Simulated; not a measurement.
# ThRhSi3 (ThSi3Rh-type): Hubbard U from linear response, part 4 of 4

Aim: compute U for the open shells of ThRhSi3 (ThSi3Rh-type) from the response of their occupations, under several protocols, and apply it.

DFT with U by linear response, scalar-relativistic, plane waves, PAW. Earlier steps stand in the parts before.

### Step 5. PBE, one shot, started from U = 0, 2×2×2 q-mesh, all-electron atomic projectors

Contents of input.yaml:

```yaml
crystal:
  lattice:
    - [-2.1394409334, 2.1394409334, 4.8357838428]
    - [2.1394409334, -2.1394409334, 4.8357838428]
    - [2.1394409334, 2.1394409334, -4.8357838428]
  atoms:
    - { symbol: Rh, position: [0.6553715874, 0.6553715874, 0.0] }
    - { symbol: Si, position: [0.4096997738, 0.4096997738, 0.0] }
    - { symbol: Si, position: [0.2642347497, 0.7642347497, 0.5] }
    - { symbol: Si, position: [0.7642347497, 0.2642347497, 0.5] }
    - { symbol: Th, position: [1.000459149, 1.000459149, 0.0] }
basis:
  ecutwfc: 420
  ecutrho_ratio: 4
kpoints:
  mp_grid: { grid: [8, 8, 8] }
hamiltonian:
  xc: pbe
  hubbard:
    sites: [{ species: Th, l: f, u_eff: linear-response }]
    lr: { qmesh: [2, 2, 2] }
    projectors: all-electron-atomic
scf:
  occupations: { method: gaussian, width: 0.05 }
output:
  forces: true
  stress: true
  eigenvalues: true
  populations: true
  hubbard: { sites: [{ species: Th, l: f }] }
  dos: { projected: true, de: 0.02 }
  write_density: true
  write_potential: true
  elf: true
  volumetric_format: npy
```

The run is started by

```sh
> dft run input.yaml --threads 8 --pin off --max-ram 12288MiB --backend cpu --events-out ev --progress --plain --runs-dir out
```

Log:

```text
Warning: output.stress: scf.convergence.dr2_threshold = 1e-7 eV (the SCF's general default) is looser than the 5e-10 eV advised for a printed stress (1e-10 eV for each atom of the cell: 5). What an SCF threshold leaves in a stress goes as its square root, and in the free energy as the threshold itself, and one threshold admits the most on a small cell: of the crystals measured, under no hybrid functional and no lock of the moments, on runs that ended without the residual-converged pass, on stresses that held no estimate of that error, the worst erred by over 100 MPa in a component at 1e-7 eV an atom and by under 5 at 1e-10. Set scf.convergence.dr2_threshold to 5e-10 eV or tighter. The threshold is an SCF's pass mark: one that does not reach it within its budget of iterations ends unconverged, or closes short of it on a stop that the run arms, and scf.convergence.dr2_threshold's page says what that costs each kind of run
Warning: RAYON_NUM_THREADS=8 ignored (pool sized by the plan → 8); use --threads N
Rh: projections on atomic orbitals take those of the free atom [Ar 3d10] 4s2 4p6 4d8 5s1, of charge +0.00 (hamiltonian.pseudopotentials.projection_atoms); the dataset's partial waves leave at most 8.9e-6 of an orbital's norm unspanned inside its sphere
Si: projections on atomic orbitals take those of the free atom [Ne] 3s2 3p2, of charge +0.00 (hamiltonian.pseudopotentials.projection_atoms); the dataset's partial waves leave at most 6.1e-8 of an orbital's norm unspanned inside its sphere
Th: projections on atomic orbitals take those of the free atom [Xe 4f14 5d10] 5f0 6s2 6p6 6d2 7s2, of charge +0.00 (hamiltonian.pseudopotentials.projection_atoms); the dataset's partial waves leave at most 9.8e-5 of an orbital's norm unspanned inside its sphere
Engine: dft, aarch64-unknown-linux-gnu
Pseudopotentials: kind: paw
Pseudopotential: Rh, paw, valence charge 17, recommended cutoff 420 eV (normal), Rh.paw
Pseudopotential: Si, paw, valence charge 4, recommended cutoff 420 eV (normal), Si.paw
Pseudopotential: Th, paw, valence charge 12, recommended cutoff 420 eV (normal), Th.paw
Functional definition: PBE
  parameter kappa = 0.804
  parameter beta = 0.06672455060314922
  exchange = pbe_x(kappa = kappa, mu = beta*pi^2/3)
  correlation = pbe_c(beta = beta)
davidson cushion auto → on  (block headroom 5 < Hubbard manifold empty extent 7; pin scf.eigensolver.cushion to override)
LR-U cycle 1: input U_eff = [0.000] eV
Crystal: 5 atoms, lattice volume = 88.538 Å³
Basis set: ecut = 420 eV, 1737 PW (Γ), exchange–correlation on 80×80×80 points (8 copies of the dense FFT grid, shifted against one another)
Bands: 26, of which v1, the nominal top of the filled ones, is band 21 counted from 1 (20 counted from 0)
Symmetry: 8 space group operations
Space group: I4mm (ITA 107), of the structure as read, at distance tolerance 4.5e-5 Å
k-points: 59 of 512 (time reversal used)
Non-local potential: Rh, projectors of the file, l = 0: 3, l = 1: 2, l = 2: 2, l = 3: 1
Non-local potential: Si, projectors of the file, l = 0: 2, l = 1: 2, l = 2: 2
Non-local potential: Th, projectors of the file, l = 0: 3, l = 1: 2, l = 2: 2, l = 3: 3
PAW form: soft (Blöchl's): semilocal exchange-correlation on the pseudo side does not see the compensation charge
PAW one-centre angular grid: Rh, 590 points (default); XC on 64 Gauss nodes
PAW one-centre angular grid: Si, 110 points (default); XC on 64 Gauss nodes
PAW one-centre angular grid: Th, 590 points (default); XC on 64 Gauss nodes
Initial density: superposition of atomic densities (chi_scale 0.1, normalization cell, long waves kept (reshape's long-wave potential 0.00 eV rms))
Initial wavefunctions: pseudopotential atomic-orbital guess
Functional: x = pbe(κ = 0.804, μ = 0.2195149727645171), c = pbe(β = 0.06672455060314922)
SCF iter   1: F=—  HF=-21553.785644 eV  |F-HF|=—  |Δ(HF+E_count)|=         —  Δρ=1.85e-1  dr2=5.68e1  ethr=1.00e-1  ⟨swp⟩=3.5  Hψ=5186  notcnv=0
preconditioner: auto → Kerker (q_TF=auto, 2.400 Å⁻¹)  [metal: Δε(μ)=0.007 eV  Ē_g=7.953 eV  σ=0.050 eV  W_gap=0.08  n_scr=14 (ndim 8)  ℏωp=22.0 eV  f_vac=0.000  D(μ)=4.59/eV (n_scr^D=36)]
SCF iter   2: F=—  HF=-21549.772016 eV  |F-HF|=—  |Δ(HF+E_count)|=    4.01e0  Δρ=9.80e-2  dr2=1.23e1  ethr=1.00e-1  ⟨swp⟩=4.0  Hψ=4285  notcnv=0
SCF iter   3: F=—  HF=-21548.140974 eV  |F-HF|=—  |Δ(HF+E_count)|=    1.63e0  Δρ=3.05e-2  dr2=1.36e0  ethr=3.01e-2  ⟨swp⟩=2.5  Hψ=3474  notcnv=0
SCF iter   4: F=—  HF=-21548.139109 eV  |F-HF|=—  |Δ(HF+E_count)|=   1.86e-3  Δρ=1.67e-2  dr2=4.37e-1  ethr=3.31e-3  ⟨swp⟩=4.4  Hψ=4583  notcnv=0
SCF iter   5: F=—  HF=-21548.098210 eV  |F-HF|=—  |Δ(HF+E_count)|=   4.09e-2  Δρ=7.95e-3  dr2=1.23e-1  ethr=1.07e-3  ⟨swp⟩=2.1  Hψ=3430  notcnv=0
SCF iter   6: F=—  HF=-21548.089107 eV  |F-HF|=—  |Δ(HF+E_count)|=   9.10e-3  Δρ=3.62e-3  dr2=2.80e-2  ethr=2.99e-4  ⟨swp⟩=2.5  Hψ=3477  notcnv=0
SCF iter   7: F=—  HF=-21548.087513 eV  |F-HF|=—  |Δ(HF+E_count)|=   1.59e-3  Δρ=1.33e-3  dr2=4.08e-3  ethr=6.83e-5  ⟨swp⟩=3.9  Hψ=3921  notcnv=0
SCF iter   8: F=—  HF=-21548.087404 eV  |F-HF|=—  |Δ(HF+E_count)|=   1.09e-4  Δρ=8.38e-4  dr2=1.54e-3  ethr=9.94e-6  ⟨swp⟩=3.7  Hψ=3416  notcnv=0
iter 9 solved again at ethr=4.84e-8 eV; its pass at ethr=3.75e-6 eV (dr2=1.98e-5 eV) is discarded
SCF iter   9: F=—  HF=-21548.087268 eV  |F-HF|=—  |Δ(HF+E_count)|=   1.36e-4  Δρ=1.30e-4  dr2=9.50e-6  ethr=4.84e-8  ⟨swp⟩=4.9  Hψ=8655  notcnv=0
eigensolver tolerance schedule: the retry pair's looser diagonalisation over-reported the residual by 1.09 of it (diagonalisation noise at 1.12 of the residual, at the tolerance the schedule requests for it); recorded, not acted on — ethr = c·dr2/N_el stays at c = 1.0e-1
[... 7 lines left out ...]
SCF 1 converged in 16 iterations: F = -21548.087266 eV  dr2 = 1.60e-12
LR-U reference ψ shed before the perturbed-orbit SCFs — 0.04 GiB of wavefunction and exchange-operator storage released
NSCF: frozen V_eff on 59 k-points
NSCF: frozen V_eff on 300 k-points
DFPT response loops at q = (0, -0.5, 0) (fractional): preconditioner auto → Kerker (q_TF=auto, 2.400 Å⁻¹) (partly filled bands, converged f_vac=0.000); β = 1.00, the filter's whole step (`scf.mixing.beta` (0.50) is not read by the response loops under this deck's `scf.mixing.preconditioner`; to damp them name `kerker` or `kerker_dos`, under which they read `scf.mixing.beta`, and type it under 1.00, their step now; both keys bind the ground state too); Broyden in place of MSR1
NSCF: frozen V_eff on 190 k-points
DFPT response loops at q = (0, 0, -0.5) (fractional): mixed as the last ones told, above
NSCF: frozen V_eff on 59 k-points
DFPT response loops at q = (0, 0, 0) (fractional): mixed as the last ones told, above
NSCF: frozen V_eff on 118 k-points
DFPT response loops at q = (-0.5, -0.5, -0.5) (fractional): mixed as the last ones told, above
LR-U cycle 1: largest |computed − input| of the U and V asked for = 1.5640 eV
LR-U result after 1 cycle(s), on the 2×2×2 q mesh at shift [0, 0, 0]:
  orbit [4]: n₀ = 1.0712, χ₀ = -0.5006 eV⁻¹, χ = -0.2805 eV⁻¹, U = 1.564 eV (written back: yes)
  q = [0.0000, 0.0000, 0.0000], weight 0.1250: sites [4] shifted on 59 pairs of k-points with 26 bands, 5 passes, the loops' stops and last bands leave some 2.0e-4 eV⁻¹ in χ
  q = [0.0000, 0.0000, -0.5000], weight 0.2500: sites [4] shifted on 95 pairs of k-points with 26 bands, 5 passes, the loops' stops and last bands leave some 2.1e-4 eV⁻¹ in χ
  q = [0.0000, -0.5000, 0.0000], weight 0.5000: sites [4] shifted on 150 pairs of k-points with 26 bands, 5 passes, the loops' stops and last bands leave some 2.2e-4 eV⁻¹ in χ
  q = [-0.5000, -0.5000, -0.5000], weight 0.1250: sites [4] shifted on 59 pairs of k-points with 26 bands, 5 passes, the loops' stops and last bands leave some 3.1e-4 eV⁻¹ in χ
SCF iter   1: F=—  HF=-21552.814348 eV  |F-HF|=—  |Δ(HF+E_count)|=         —  Δρ=1.76e-1  dr2=4.91e1  ethr=3.10e-3  ⟨swp⟩=5.4  Hψ=6625  notcnv=0
preconditioner: auto → Kerker (q_TF=auto, 2.400 Å⁻¹)  [metal: Δε(μ)=0.005 eV  Ē_g=8.398 eV  σ=0.050 eV  W_gap=0.05  n_scr=14 (ndim 8)  ℏωp=22.0 eV  f_vac=0.000  D(μ)=4.00/eV (n_scr^D=32)]
SCF iter   2: F=—  HF=-21548.789734 eV  |F-HF|=—  |Δ(HF+E_count)|=    4.02e0  Δρ=9.10e-2  dr2=1.03e1  ethr=3.10e-3  ⟨swp⟩=4.4  Hψ=4778  notcnv=0  defer=56
SCF iter   3: F=—  HF=-21547.454061 eV  |F-HF|=—  |Δ(HF+E_count)|=    1.34e0  Δρ=2.38e-2  dr2=6.88e-1  ethr=3.10e-3  ⟨swp⟩=3.1  Hψ=3617  notcnv=0  defer=73
SCF iter   4: F=—  HF=-21547.402846 eV  |F-HF|=—  |Δ(HF+E_count)|=   5.12e-2  Δρ=1.07e-2  dr2=1.90e-1  ethr=1.68e-3  ⟨swp⟩=3.5  Hψ=3043  notcnv=0  defer=73
SCF iter   5: F=—  HF=-21547.382536 eV  |F-HF|=—  |Δ(HF+E_count)|=   2.03e-2  Δρ=4.99e-3  dr2=4.76e-2  ethr=4.65e-4  ⟨swp⟩=2.1  Hψ=1895  notcnv=0  defer=72
SCF iter   6: F=—  HF=-21547.377388 eV  |F-HF|=—  |Δ(HF+E_count)|=   5.15e-3  Δρ=1.48e-3  dr2=4.88e-3  ethr=1.16e-4  ⟨swp⟩=2.2  Hψ=1908  notcnv=0  defer=72
SCF iter   7: F=—  HF=-21547.376850 eV  |F-HF|=—  |Δ(HF+E_count)|=   5.38e-4  Δρ=3.27e-4  dr2=2.70e-4  ethr=1.19e-5  ⟨swp⟩=2.2  Hψ=1869  notcnv=0  defer=71
SCF iter   8: F=—  HF=-21547.376821 eV  |F-HF|=—  |Δ(HF+E_count)|=   2.90e-5  Δρ=1.19e-4  dr2=3.27e-5  ethr=6.59e-7  ⟨swp⟩=1.9  Hψ=1762  notcnv=0  defer=71
SCF iter   9: F=—  HF=-21547.376814 eV  |F-HF|=—  |Δ(HF+E_count)|=   6.87e-6  Δρ=2.79e-5  dr2=2.01e-6  ethr=7.98e-8  ⟨swp⟩=2.2  Hψ=1901  notcnv=0  defer=72
SCF iter  10: F=-21547.376814 eV  HF=-21547.376814 eV  |F-HF|=1.14e-8  |Δ(HF+E_count)|=   2.81e-7  Δρ=3.64e-6  dr2=1.54e-8  ethr=2.44e-10  ⟨swp⟩=15.8  Hψ=13520  notcnv=0
SCF 2 converged in 10 iterations: F = -21547.376814 eV  dr2 = 1.54e-8
SCF converged after 10 iterations
Free energy (F): -21547.376814 eV
Harris-Foulkes:  -21547.376814 eV  (|F-HF|=1.14e-8)
Internal energy: -21547.373694 eV  (E = F + TS)
E sigma→0 (E₀):  -21547.375254 eV
Entropy (-TS):   -0.003120 eV (-0.624 meV/atom)
Fermi energy:    14.595322 eV
--- Per-component energies (eV) ---
  E_band       = -142.010879
  E_kinetic    = 927.124445
  E_local      = -3050.860905  (includes V_loc(G=0)·N_el)
  E_nonlocal   = 585.660167
  E_hartree    = 1161.174724
  E_xc         = -781.527807
  E_vxc        = -603.354988  (∫ρ·V_xc dr)
  E_hubbard    = 0.650977  (on-site DFT+U / exact-exchange correction)
  E_vhub       = 0.599987  (the Hubbard potential's part of the band-sum identity)
  E_paw        = -17172.298675  (= ΣΔE_a)
  E_vpaw       = -323.536733  (= ΣTr[D̂ρ^β])
  E_aug_tail   = 0.000925  (compensation charges beyond the density's cutoff)
  E_ewald      = -3217.297545
  E_smearing   = -0.003120  (= −TS)
  E_closure    = 0.000000  (closes the sum)
  Σ components = -21547.376814   (vs F -21547.376814, Δ=0.00e0)
--- Forces (eV/Å), atoms counted from 1 ---
  atom   1  Rh     0.00000000    -0.00000000    -0.00519673
  atom   2  Si    -0.00000000    -0.00000000    -0.06551051
  atom   3  Si    -0.00000000    -0.00000000    -0.00516957
  atom   4  Si     0.00000000    -0.00000000    -0.00516957
  atom   5  Th     0.00000000     0.00000000     0.08109029
  max |Σ_I F_I| component: 4.39e-5 eV/Å
--- Stress (GPa, compression-positive) ---
        1.245175       0.000000      -0.000000
        0.000000       1.245175       0.000000
       -0.000000       0.000000       1.394677
  P = ⅓ Tr σ = 1.2950 GPa (12.950 kbar)
--- Band table (eV; the first three rows and the last of 59) ---
  k-point 0: bands = ["-64.3299", "-32.2817", "-32.2606", "-32.2606", "-25.5255", "-3.5987", "-3.3482", "-3.3482", "2.5038", "7.8451", "7.9431", "9.1857", "9.1857", "10.6116", "10.6229", "11.2656", "11.7120", "12.4776", "12.4776", "14.2905", "14.2905", "15.2778", "15.5212", "16.1985", "16.6086", "16.6086"]
  k-point 1: bands = ["-64.3300", "-32.2815", "-32.2610", "-32.2609", "-25.5228", "-3.5883", "-3.4144", "-3.3932", "2.8151", "7.3322", "7.8014", "8.9438", "9.4804", "10.9493", "11.2051", "11.2626", "11.5245", "12.5893", "12.6408", "13.0836", "13.9864", "15.4588", "15.9253", "16.4110", "16.5061", "16.5197"]
  k-point 2: bands = ["-64.3300", "-32.2810", "-32.2619", "-32.2616", "-25.5166", "-3.5804", "-3.5266", "-3.4985", "3.6094", "6.5035", "7.4520", "9.1013", "9.9960", "10.3636", "10.7636", "11.3928", "11.9244", "12.1559", "12.6133", "13.1027", "14.5188", "15.7290", "16.3129", "16.4004", "16.4759", "16.4915"]
  k-point 58: bands = ["-64.3313", "-32.2814", "-32.2604", "-32.2604", "-25.5243", "-3.7498", "-3.3547", "-3.3547", "3.5787", "6.3551", "7.5034", "9.7116", "9.7116", "9.7598", "11.3562", "11.7387", "11.7387", "11.8691", "13.6930", "14.6824", "14.6824", "15.5217", "15.6033", "15.9351", "16.4344", "16.6051"]
Occupation matrices written to <dir>
--- Löwdin populations: 5 sites ---
  site symbol       q [e]
     0     Rh     16.8429
     1     Si      4.0341
     2     Si      3.9602
     3     Si      3.9602
     4     Th     11.8685
  spilling = 0.008150 (of n_electrons = 41.000000)
--- Occupation matrices: 1 shell (run DFT+U table (all-electron-atomic); ε = 1.46e-4) ---
  Th4 f_5F: site group C4v (4mm)
  Th4 f_5F -      Tr n = 0.4464  λ = 0.039 0.039 0.072 0.072 0.073 0.073 0.078  [2× xz2 0.40 E(1.00) | z3 1.00 A1(1.00) | z(x2-y2) 1.00 B1(1.00) | 2× x(x2-3y2) 0.40 E(1.00) | xyz 1.00 B2(1.00)]
  Tr n, λ and their labels are of the run-group-symmetrised matrices; stabiliser: 16 of 16 elements of G0×{1,Θ} (closed), max defect 2.5e-16 at τ = 3.1e-5
```

It took 33 s on 8 threads of Arm Neoverse V2, shared host; peak memory 1.2 GiB.

Result: volume 17.708 Å³/atom, pressure 1.30 GPa, metallic.

U = χ0⁻¹ − χ⁻¹ is taken from the full response matrices; their on-site elements and the result:

| shell on atoms | occupation in the state that responds | χ0 (1/eV) | χ (1/eV) | U (eV) |
| --- | --- | --- | --- | --- |
| Th 5 | 1.07 | -0.501 | -0.28 | 1.56 |

Counts of states by energy window, in eV from the Fermi level:

| from | to | total | Rh 4d | Si 3p | Th 6d | Si 3s | Th 5f |
| --- | --- | --- | --- | --- | --- | --- | --- |
| -7 | -6 | 0.91 | 0.14 | 0.18 | 0.08 | 0.42 | 0.02 |
| -6 | -5 | 2.16 | 0.65 | 1.06 | 0.16 | 0.08 | 0.02 |
| -5 | -4 | 3.75 | 1.83 | 1.34 | 0.30 | 0.08 | 0.03 |
| -4 | -3 | 4.63 | 2.70 | 1.12 | 0.43 | 0.14 | 0.05 |
| -3 | -2 | 3.88 | 1.63 | 1.31 | 0.53 | 0.13 | 0.08 |
| -2 | -1 | 2.65 | 0.70 | 0.96 | 0.56 | 0.16 | 0.12 |
| -1 | 0 | 1.78 | 0.34 | 0.65 | 0.35 | 0.13 | 0.18 |
| 0 | 1 | 2.02 | 0.21 | 0.54 | 0.53 | 0.13 | 0.40 |

Below -7 eV the file holds 3.4 more states, down to its end at -10 eV.

The projection uses the shells of the potentials' files: it has no valence p orbitals on Rh, so such weight is missing from the shares.

### Step 6. The protocols side by side

The summary covers parts 1 to 4.

| protocol | U (eV) | gap with that U (eV) | pressure (GPa) | wall time | CPU time |
| --- | --- | --- | --- | --- | --- |
| PBE, one shot, started from U = 0, 2×2×2 q-mesh, all-electron orthogonalised atomic projectors | 2.28 on Th | metal | 1.0 | 33 s | 4.2 min |
| PBE, self-consistent, started from U = 0, 2×2×2 q-mesh, all-electron orthogonalised atomic projectors | 2.02 on Th | metal | 0.9 | 2 min | 15 min |
| PBEsol, self-consistent, started from U = 0, 2×2×2 q-mesh, all-electron orthogonalised atomic projectors | 2.01 on Th | metal | -3.2 | 2 min | 16 min |
| PBE, one shot, started from U = 0, 2×2×2 q-mesh, all-electron atomic projectors | 1.56 on Th | metal | 1.3 | 33 s | 4.2 min |

U on the Th atoms ranges from 1.6 to 2.3 eV over these protocols: it depends on the protocol, as the rows show. The base state had no gap (PBE); with the computed U the gap is zero in every run. Spin–orbit coupling is left out, though the cell holds Th; in elements this heavy it can shift levels and gaps by tenths of an eV.
